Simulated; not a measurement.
**GeC (singlet): one geometry, many settings at distance Ge1–C2 = 1.524 Å**

Aim: run GeC (singlet) at one geometry under a spread of methods and options, and see what each costs and gives.

Method: the settings change from run to run; program: unnamed code, Gaussian basis.

33 further runs of the same task are left out: 1 for a mislabelled method, 2 for a known fault of the program, 21 that didn't finish, 9 set aside as unsound or not needed.

**1. The system**

The geometry derives from a PBE0/def2-TZVP stationary point (not a proven minimum). One bond is set to the value named and the two fragments are kept rigid. No spin-orbit coupling is included. The filled d shell of Ge may be among the frozen orbitals whatever the setting's name suggests; the logs give the count.

2 atoms, charge 0, spin multiplicity 1.

Atoms are counted from 1 here; the program's logs count them from 0.

Bond lengths: Ge1–C2 1.524 Å.

Geometry (Å):

| atom | x (Å) | y (Å) | z (Å) |
| --- | --- | --- | --- |
| Ge1 | 0.00000 | 0.00000 | 0.00000 |
| C2 | 0.00000 | 0.00000 | 1.52400 |

**2. MRCISD+Q(relaxed)(2,4)/STO-3G**

in.yaml reads:

```yaml
crystal:
  periodic: [false, false, false]
  atoms:
    - {symbol: Ge, position_ang: [0.000000, 0.000000, 0.000000]}
    - {symbol: C, position_ang: [0.000000, 0.000000, 1.524000]}
basis:
  gaussian: {orbitals: STO-3G}
correlation: {method: fic_mrcisd_q_relaxed, electrons: outside_noble_gas, active_space: {window: {electrons: 2, orbitals: 4}, states: [{multiplicity: 1, weights: [1, 1]}], root: 1}}
accuracy: high
```

Started as:

```console
$ dft run in.yaml --threads 1 --pin off --events-out ev --progress --plain --max-ram 2393MiB
```

The log of the run, shortened:

```text
Functional definition: HF
  name "HF"
  cite "Fock, Z. Phys. 61, 126 (1930) doi:10.1007/BF01340294"
  parent pbe
[...]
309 factors; integrals over basis functions are off by at most 3.1e-9 eV
[...]
mean field -56841.96538567 eV, -2088.9036990553 hartree, gradient 8.7e-9 eV, S^2 0.000000; 5 other end points of the search recorded, 0 dependent functions left out; unrestricted orbitals would lower it
reference -56841.96538567 eV, -2088.9036990553 hartree; 19, 19 occupied and 4, 4 virtual orbitals, 309 factors
state -56842.77007565 eV, -2088.9332708668 hartree
state -56841.91294241 eV, -2088.9017718011 hartree
contracted CI cycle   1: correlation 0.00000000 eV, 0.0000000000 hartree, residual 9.97e0 eV
contracted CI cycle   2: correlation -2.72558635 eV, -0.1001634508 hartree, residual 3.49e0 eV
contracted CI cycle   3: correlation -3.18005808 eV, -0.1168649790 hartree, residual 2.04e0 eV
contracted CI cycle   4: correlation -3.36486508 eV, -0.1236565110 hartree, residual 1.23e0 eV
contracted CI cycle   5: correlation -3.42859852 eV, -0.1259986717 hartree, residual 5.50e-1 eV
contracted CI cycle   6: correlation -3.43837405 eV, -0.1263579156 hartree, residual 2.05e-1 eV
contracted CI cycle   7: correlation -3.43986448 eV, -0.1264126879 hartree, residual 7.05e-2 eV
contracted CI cycle   8: correlation -3.44003204 eV, -0.1264188457 hartree, residual 2.38e-2 eV
[...]
contracted CI cycle   3: correlation -2.47777420 eV, -0.0910565223 hartree, residual 7.64e-1 eV
contracted CI cycle   4: correlation -2.49899605 eV, -0.0918364111 hartree, residual 2.87e-1 eV
contracted CI cycle   5: correlation -2.50190431 eV, -0.0919432877 hartree, residual 1.01e-1 eV
contracted CI cycle   6: correlation -2.50230073 eV, -0.0919578558 hartree, residual 4.36e-2 eV
contracted CI cycle   7: correlation -2.50237182 eV, -0.0919604681 hartree, residual 2.04e-2 eV
contracted CI cycle   8: correlation -2.50238924 eV, -0.0919611085 hartree, residual 7.45e-3 eV
contracted CI cycle   9: correlation -2.50239122 eV, -0.0919611812 hartree, residual 2.45e-3 eV
contracted CI cycle  10: correlation -2.50239145 eV, -0.0919611896 hartree, residual 1.01e-3 eV
contracted CI cycle  11: correlation -2.50239150 eV, -0.0919611915 hartree, residual 5.05e-4 eV
contracted CI cycle  12: correlation -2.50239151 eV, -0.0919611918 hartree, residual 1.82e-4 eV
contracted CI cycle  13: correlation -2.50239151 eV, -0.0919611919 hartree, residual 7.25e-5 eV
contracted CI cycle  14: correlation -2.50239151 eV, -0.0919611919 hartree, residual 2.85e-5 eV
contracted CI cycle  15: correlation -2.50239151 eV, -0.0919611919 hartree, residual 7.51e-6 eV
contracted CI cycle  16: correlation -2.50239151 eV, -0.0919611919 hartree, residual 2.83e-6 eV
contracted CI cycle  17: correlation -2.50239151 eV, -0.0919611919 hartree, residual 7.66e-7 eV
contracted CI cycle  18: correlation -2.50239151 eV, -0.0919611919 hartree, residual 2.17e-7 eV
state -56841.91294241 eV, -2088.9017718011 hartree; corrected -56844.65132257 eV, -2089.0024054158 hartree
Total energy: -56844.65132257 eV, -2089.0024054158 hartree
```

Run time: 1.1 s. Hardware: 1 thread of Arm Neoverse V1, shared host.

From the report: 8 determinants; active occupations (of the averaged states) 1.43, 0.52, 0.05, 0.00.

**3. HF/STO-3G**

in.yaml reads:

```yaml
crystal:
  periodic: [false, false, false]
  atoms:
    - {symbol: Ge, position_ang: [0.000000, 0.000000, 0.000000]}
    - {symbol: C, position_ang: [0.000000, 0.000000, 1.524000]}
basis:
  gaussian: {orbitals: STO-3G}
magnetization: {spin_polarized: false}
hamiltonian: {xc: hf}
output: {orbitals: {seedname: orbitals}}
```

Launched as before.

The log of the run:

```text
Functional definition: HF
  name "HF"
  cite "Fock, Z. Phys. 61, 126 (1930) doi:10.1007/BF01340294"
  parent pbe
  exchange = exact_x
  correlation = 0
242 factors; integrals over basis functions are off by at most 2.8e-5 eV
mean field evaluation 1: about -56841.3102 eV, gradient 1.1e1 eV
mean field evaluation 2: about -56841.3239 eV, gradient 1.1e1 eV
mean field evaluation 4: about -56841.8818 eV, gradient 1.9e0 eV
mean field evaluation 8: about -56841.9653 eV, gradient 1.8e-3 eV
mean field evaluation 16: about -56841.5411 eV, gradient 1.6e0 eV
mean field evaluation 32: about -56819.4882 eV, gradient 2.9e1 eV
mean field -56841.96534850 eV, -2088.9036976896 hartree, gradient 5.6e-6 eV, S^2 0.000000; 0 other end points of the search recorded, 0 dependent functions left out
reference -56841.96534850 eV, -2088.9036976896 hartree; 19, 19 occupied and 4, 4 virtual orbitals, 242 factors
Total energy: -56841.96534850 eV, -2088.9036976896 hartree
```

Run time: 0.12 s. Hardware: 1 thread of Arm Neoverse V1, shared host.

**4. CCSD on RHF/6-31G**

in.yaml: that of step 3 with these lines changed.

```diff
@@ -6,5 +6,4 @@
 basis:
-  gaussian: {orbitals: STO-3G}
+  gaussian: {orbitals: 6-31G}
 magnetization: {spin_polarized: false}
-hamiltonian: {xc: hf}
-output: {orbitals: {seedname: orbitals}}
+correlation: {method: ccsd, electrons: outside_noble_gas}
```

Same command.

The log of the run, shortened:

```text
Functional definition: HF
  name "HF"
  cite "Fock, Z. Phys. 61, 126 (1930) doi:10.1007/BF01340294"
  parent pbe
[...]
382 factors; integrals over basis functions are off by at most 4.0e-4 eV
[...]
mean field -57486.32543393 eV, -2112.5834940659 hartree, gradient 1.4e-6 eV, S^2 0.000000; 6 other end points of the search recorded, 0 dependent functions left out; unrestricted orbitals would lower it
[...]
determinant -57486.32543393 eV, -2112.5834940659 hartree, with singles and doubles -57491.35969331 eV, -2112.7684996858 hartree
determinant -57485.13765368 eV, -2112.5398439468 hartree, with singles and doubles -57488.50330508 eV, -2112.6635293544 hartree
[...]
unrestricted determinant -57487.69988376 eV, -2112.6340041657 hartree, S^2 1.7957
15 core orbitals not correlated: weight in the atoms' cores, before any rotation towards them, 0.989 or more for the frozen orbitals, at most 0.007 for the correlated occupied ones
reference -57486.32543393 eV, -2112.5834940659 hartree; 4, 4 occupied and 19, 19 virtual orbitals, 382 factors
second order -4.39601150 eV of doubles, -0.00000000 eV of singles
cycle   1  -5.03061839 eV  change   -8.3e-2 eV  update   1.1e-2
[...]
cycle   9  -5.03538139 eV  change   -8.4e-6 eV  update   4.4e-6
WARN: the results are in doubt because among natural orbitals full CI differs from the method by -0.262 eV
Total energy: -57491.36081531 eV, -2112.7685409188 hartree
In doubt: among natural orbitals full CI differs from the method by -0.262 eV
```

Wall time 2.9 s (1 thread of Arm Neoverse V1, shared host).

From the report: correlation -5.0354 eV; T1 0.084; largest double amplitude 0.20. The program marks this result as in doubt; its last lines say why.

**5. HF/6-31G**

in.yaml: that of step 4 with these lines changed.

```diff
@@ -8,2 +8,4 @@
 magnetization: {spin_polarized: false}
-correlation: {method: ccsd, electrons: outside_noble_gas}
+hamiltonian: {xc: hf}
+scf: {lower_state_search: light}
+output: {orbitals: {seedname: orbitals}}
```

Launched as before.

The log of the run:

```text
Functional definition: HF
  name "HF"
  cite "Fock, Z. Phys. 61, 126 (1930) doi:10.1007/BF01340294"
  parent pbe
  exchange = exact_x
  correlation = 0
382 factors; integrals over basis functions are off by at most 4.0e-4 eV
mean field evaluation 1: about -57484.5083 eV, gradient 2.2e1 eV
mean field evaluation 2: about -57484.5115 eV, gradient 2.2e1 eV
mean field evaluation 4: about -57486.2047 eV, gradient 2.2e0 eV
mean field evaluation 8: about -57486.3254 eV, gradient 9.4e-2 eV
mean field evaluation 16: about -57485.8883 eV, gradient 1.4e0 eV
mean field evaluation 32: about -57485.1401 eV, gradient 1.3e-1 eV
mean field -57486.32543393 eV, -2112.5834940659 hartree, gradient 2.4e-5 eV, S^2 0.000000; 0 other end points of the search recorded, 0 dependent functions left out
reference -57486.32543393 eV, -2112.5834940659 hartree; 19, 19 occupied and 19, 19 virtual orbitals, 382 factors
Total energy: -57486.32543393 eV, -2112.5834940659 hartree
```

Wall time 0.45 s (1 thread of Arm Neoverse V1, shared host).

**6. CISD/STO-3G**

in.yaml reads:

```yaml
crystal:
  periodic: [false, false, false]
  atoms:
    - {symbol: Ge, position_ang: [0.000000, 0.000000, 0.000000]}
    - {symbol: C, position_ang: [0.000000, 0.000000, 1.524000]}
basis:
  gaussian: {orbitals: STO-3G}
correlation: {active_space: {ras: {orbitals: [19, 0, 4], electrons: 38, max_holes: 2, max_particles: 2}, fixed_orbitals: true}}
```

Launched as before.

The log of the run:

```text
Functional definition: HF
  name "HF"
  cite "Fock, Z. Phys. 61, 126 (1930) doi:10.1007/BF01340294"
  parent pbe
  exchange = exact_x
  correlation = 0
242 factors; integrals over basis functions are off by at most 2.8e-5 eV
mean field evaluation 1: about -56841.3102 eV, gradient 1.1e1 eV
mean field evaluation 2: about -56841.3239 eV, gradient 1.1e1 eV
mean field evaluation 4: about -56841.8818 eV, gradient 1.9e0 eV
mean field evaluation 8: about -56841.9653 eV, gradient 1.8e-3 eV
mean field evaluation 16: about -56841.9653 eV, gradient 2.4e-2 eV
mean field evaluation 32: about -56836.8885 eV, gradient 1.4e1 eV
mean field -56841.96534850 eV, -2088.9036976896 hartree, gradient 2.8e-6 eV, S^2 0.000000; 6 other end points of the search recorded, 0 dependent functions left out
reference -56841.96534850 eV, -2088.9036976896 hartree; 19, 19 occupied and 4, 4 virtual orbitals, 242 factors
state -56846.38888507 eV, -2089.0662596599 hartree
Total energy: -56846.38888507 eV, -2089.0662596599 hartree
```

Run time: 0.75 s. Hardware: 1 thread of Arm Neoverse V1, shared host.

From the report: 2,181 determinants.

**7. BCCD(T)/def2-SVP**

in.yaml reads:

```yaml
crystal:
  periodic: [false, false, false]
  atoms:
    - {symbol: Ge, position_ang: [0.000000, 0.000000, 0.000000]}
    - {symbol: C, position_ang: [0.000000, 0.000000, 1.524000]}
basis:
  gaussian: {orbitals: def2-SVP}
magnetization: {spin_polarized: false}
hamiltonian: {xc: {name: r2SCAN}}
correlation: {method: bccd_t, electrons: valence, diis_vectors: 4}
```

Same command.

The log of the run, shortened:

```text
Functional definition: r2SCAN
  name "r2SCAN"
  cite "Furness, Kaplan, Ning, Perdew & Sun, J. Phys. Chem. Lett. 11, 8208 (2020) doi:10.1021/acs.jpclett.0c02405"
  cite "Furness, Kaplan, Ning, Perdew & Sun, J. Phys. Chem. Lett. 11, 9248 (2020) doi:10.1021/acs.jpclett.0c03077"
  parent r2scan
[...]
464 factors; integrals over basis functions are off by at most 8.1e-4 eV
[...]
mean field -57538.61462350 eV, -2114.5050863397 hartree, gradient 6.1e-6 eV, S^2 0.000000; 0 other end points of the search recorded, 0 dependent functions left out; unrestricted orbitals would lower it
[...]
unrestricted determinant -57489.13229194 eV, -2112.6866441952 hartree, S^2 1.1506
10 core orbitals not correlated: weight in the atoms' cores, before any rotation towards them, 1.000 or more for the frozen orbitals, at most 0.000 for the correlated occupied ones
reference -57487.02264067 eV, -2112.6091159412 hartree; 9, 9 occupied and 27, 27 virtual orbitals, 464 factors
second order -10.98771184 eV of doubles, -0.49080328 eV of singles
cycle   1  -9.33927975 eV  change     2.1e0 eV  update   2.0e-1
[...]
cycle  14  -10.37933710 eV  change   -8.7e-6 eV  update   1.9e-5
perturbative correction -0.75548905 eV, -0.0277637107 hartree
WARN: the results are in doubt because among natural orbitals full CI differs from the method by -0.104 eV
Total energy: -57498.15746682 eV, -2113.0183132547 hartree
In doubt: among natural orbitals full CI differs from the method by -0.104 eV
```

Wall time 3.9 s (1 thread of Arm Neoverse V1, shared host).

From the report: correlation -11.1348 eV; largest double amplitude 0.19. The program marks this result as in doubt; its last lines say why.

**8. CCSD(T)/pcseg-2**

in.yaml reads:

```yaml
crystal:
  periodic: [false, false, false]
  atoms:
    - {symbol: Ge, position_ang: [0.000000, 0.000000, 0.000000]}
    - {symbol: C, position_ang: [0.000000, 0.000000, 1.524000]}
basis:
  gaussian: {orbitals: pcseg-2}
magnetization: {spin_polarized: false}
hamiltonian: {xc: {name: PBE0}}
correlation: {method: ccsd_t, electrons: outside_noble_gas, diis_vectors: 12}
```

Launched as before.

The log of the run, shortened:

```text
Functional definition: PBE0
  name "PBE0"
  cite "Adamo & Barone, J. Chem. Phys. 110, 6158 (1999) doi:10.1063/1.478522"
  cite "Perdew, Burke & Ernzerhof, Phys. Rev. Lett. 77, 3865 (1996) doi:10.1103/PhysRevLett.77.3865"
  parent pbe
[...]
477 factors; integrals over basis functions are off by at most 1.5e-3 eV
[...]
mean field -57540.16998405 eV, -2114.5622447859 hartree, gradient 2.3e-6 eV, S^2 0.000000; 4 other end points of the search recorded, 0 dependent functions left out; unrestricted orbitals would lower it
unrestricted determinant -57497.84015468 eV, -2113.0066522486 hartree, S^2 1.1563
15 core orbitals not correlated: weight in the atoms' cores, before any rotation towards them, 0.993 or more for the frozen orbitals, at most 0.004 for the correlated occupied ones
reference -57495.86265440 eV, -2112.9339804539 hartree; 4, 4 occupied and 54, 54 virtual orbitals, 477 factors
second order -7.65888390 eV of doubles, -0.22444624 eV of singles
cycle   1  -6.59418955 eV  change     1.3e0 eV  update   1.9e-1
[...]
cycle  13  -7.43732599 eV  change   -3.1e-6 eV  update   4.4e-6
perturbative correction -0.66825153 eV, -0.0245577908 hartree
WARN: the results are in doubt because among natural orbitals full CI differs from the method by -0.087 eV
Total energy: -57503.96823192 eV, -2113.2318549336 hartree
In doubt: among natural orbitals full CI differs from the method by -0.087 eV
```

Wall time 4.5 s (1 thread of Arm Neoverse V1, shared host).

From the report: correlation -8.1056 eV; T1 0.019; largest double amplitude 0.17. The orbitals are Kohn-Sham ones, so correlation energy and T1 don't compare with those on Hartree-Fock orbitals. The program marks this result as in doubt; its last lines say why.

**9. BCCD(T)/6-31G***

in.yaml reads:

```yaml
crystal:
  periodic: [false, false, false]
  atoms:
    - {symbol: Ge, position_ang: [0.000000, 0.000000, 0.000000]}
    - {symbol: C, position_ang: [0.000000, 0.000000, 1.524000]}
basis:
  gaussian: {orbitals: "6-31G*"}
magnetization: {spin_polarized: false}
hamiltonian: {xc: {name: r2SCAN}}
correlation: {method: bccd_t, electrons: outside_noble_gas}
accuracy: high
```

Same command.

The log of the run, shortened:

```text
Functional definition: r2SCAN
  name "r2SCAN"
  cite "Furness, Kaplan, Ning, Perdew & Sun, J. Phys. Chem. Lett. 11, 8208 (2020) doi:10.1021/acs.jpclett.0c02405"
  cite "Furness, Kaplan, Ning, Perdew & Sun, J. Phys. Chem. Lett. 11, 9248 (2020) doi:10.1021/acs.jpclett.0c03077"
  parent r2scan
[...]
849 factors; integrals over basis functions are off by at most 3.5e-9 eV
[...]
mean field -57538.78066372 eV, -2114.5111882055 hartree, gradient 5.2e-9 eV, S^2 0.000000; 0 other end points of the search recorded, 0 dependent functions left out; unrestricted orbitals would lower it
[...]
unrestricted determinant -57489.43787056 eV, -2112.6978740027 hartree, S^2 1.1490
15 core orbitals not correlated: weight in the atoms' cores, before any rotation towards them, 0.992 or more for the frozen orbitals, at most 0.004 for the correlated occupied ones
reference -57487.26893712 eV, -2112.6181671688 hartree; 4, 4 occupied and 31, 31 virtual orbitals, 849 factors
second order -7.02830262 eV of doubles, -0.27037050 eV of singles
cycle   1  -5.97923785 eV  change     1.3e0 eV  update   1.9e-1
[...]
cycle  25  -6.80823375 eV  change   5.5e-10 eV  update  8.5e-10
perturbative correction -0.60333811 eV, -0.0221722666 hartree
WARN: the results are in doubt because among natural orbitals full CI differs from the method by -0.105 eV
Total energy: -57494.68050898 eV, -2112.8905374108 hartree
In doubt: among natural orbitals full CI differs from the method by -0.105 eV
```

It took 8 s on 1 thread of Arm Neoverse V1, shared host.

From the report: correlation -7.4116 eV; largest double amplitude 0.18. Mind the lines of doubt at the end of the log.

**10. CASSCF(6,6)/def2-mTZVP**

in.yaml reads:

```yaml
crystal:
  periodic: [false, false, false]
  atoms:
    - {symbol: Ge, position_ang: [0.000000, 0.000000, 0.000000]}
    - {symbol: C, position_ang: [0.000000, 0.000000, 1.524000]}
basis:
  gaussian: {orbitals: def2-mTZVP}
correlation: {active_space: {window: {electrons: 6, orbitals: 6}, states: [{multiplicity: 1, weights: [0.5, 1]}]}}
accuracy: high
```

Launched as before.

The log of the run:

```text
Functional definition: HF
  name "HF"
  cite "Fock, Z. Phys. 61, 126 (1930) doi:10.1007/BF01340294"
  parent pbe
  exchange = exact_x
  correlation = 0
901 factors; integrals over basis functions are off by at most 4.5e-9 eV
mean field evaluation 1: about -57493.4520 eV, gradient 2.8e1 eV
mean field evaluation 2: about -57493.4609 eV, gradient 2.8e1 eV
mean field evaluation 4: about -57495.8921 eV, gradient 2.5e0 eV
mean field evaluation 8: about -57496.0324 eV, gradient 2.4e-1 eV
mean field evaluation 16: about -57495.2316 eV, gradient 1.1e0 eV
mean field evaluation 32: about -57496.0327 eV, gradient 1.3e-1 eV
mean field evaluation 64: about -57496.0230 eV, gradient 2.4e-1 eV
mean field -57496.03290016 eV, -2112.9402368699 hartree, gradient 1.3e-8 eV, S^2 0.000000; 7 other end points of the search recorded, 0 dependent functions left out
reference -57496.03290016 eV, -2112.9402368699 hartree; 19, 19 occupied and 36, 36 virtual orbitals, 901 factors
state -57499.39755048 eV, -2113.0638854885 hartree
state -57497.84293522 eV, -2113.0067544314 hartree
Total energy: -57498.36114030 eV, -2113.0257981171 hartree
```

Wall time 4.6 s (1 thread of Arm Neoverse V1, shared host).

From the report: 400 determinants; active occupations (of the averaged states) 1.91, 1.90, 1.29, 0.75, 0.09, 0.05.

**11. The runs in one table**

 † marks a result that the program doubts.

| level | correlated | functions | energy (eV) | time |
| --- | --- | --- | --- | --- |
| MRCISD+Q(relaxed)(2,4)/STO-3G (excited root 1 of an average) | outside noble gas | 23 | -56844.6513 | 1.1 s |
| HF/STO-3G |  | 23 | -56841.9653 | 0.12 s |
| CCSD on RHF/6-31G † | outside noble gas | 38 | -57491.3608 | 2.9 s |
| HF/6-31G |  | 38 | -57486.3254 | 0.45 s |
| CISD/STO-3G | all | 23 | -56846.3889 | 0.75 s |
| BCCD(T)/def2-SVP (on r2SCAN orbitals) † | valence | 46 | -57498.1575 | 3.9 s |
| CCSD(T)/pcseg-2 (on PBE0 orbitals) † | outside noble gas | 73 | -57503.9682 | 4.5 s |
| BCCD(T)/6-31G* (on r2SCAN orbitals) † | outside noble gas | 50 | -57494.6805 | 8 s |
| CASSCF(6,6)/def2-mTZVP (mean of several states) |  | 55 | -57498.3611 | 4.6 s |

**12. Outcome**

```
quantity                                       value
    runs                                           9
quickest                           HF/STO-3G, 0.12 s
 slowest  BCCD(T)/6-31G* (on r2SCAN orbitals) †, 8 s
```

What this shows: Total energies in different bases, with other cores or another treatment of relativity can't be set against each other. BCCD(T)/6-31G* (on r2SCAN orbitals) † took 67 times as long as HF/STO-3G; the jobs differ in more than the method.
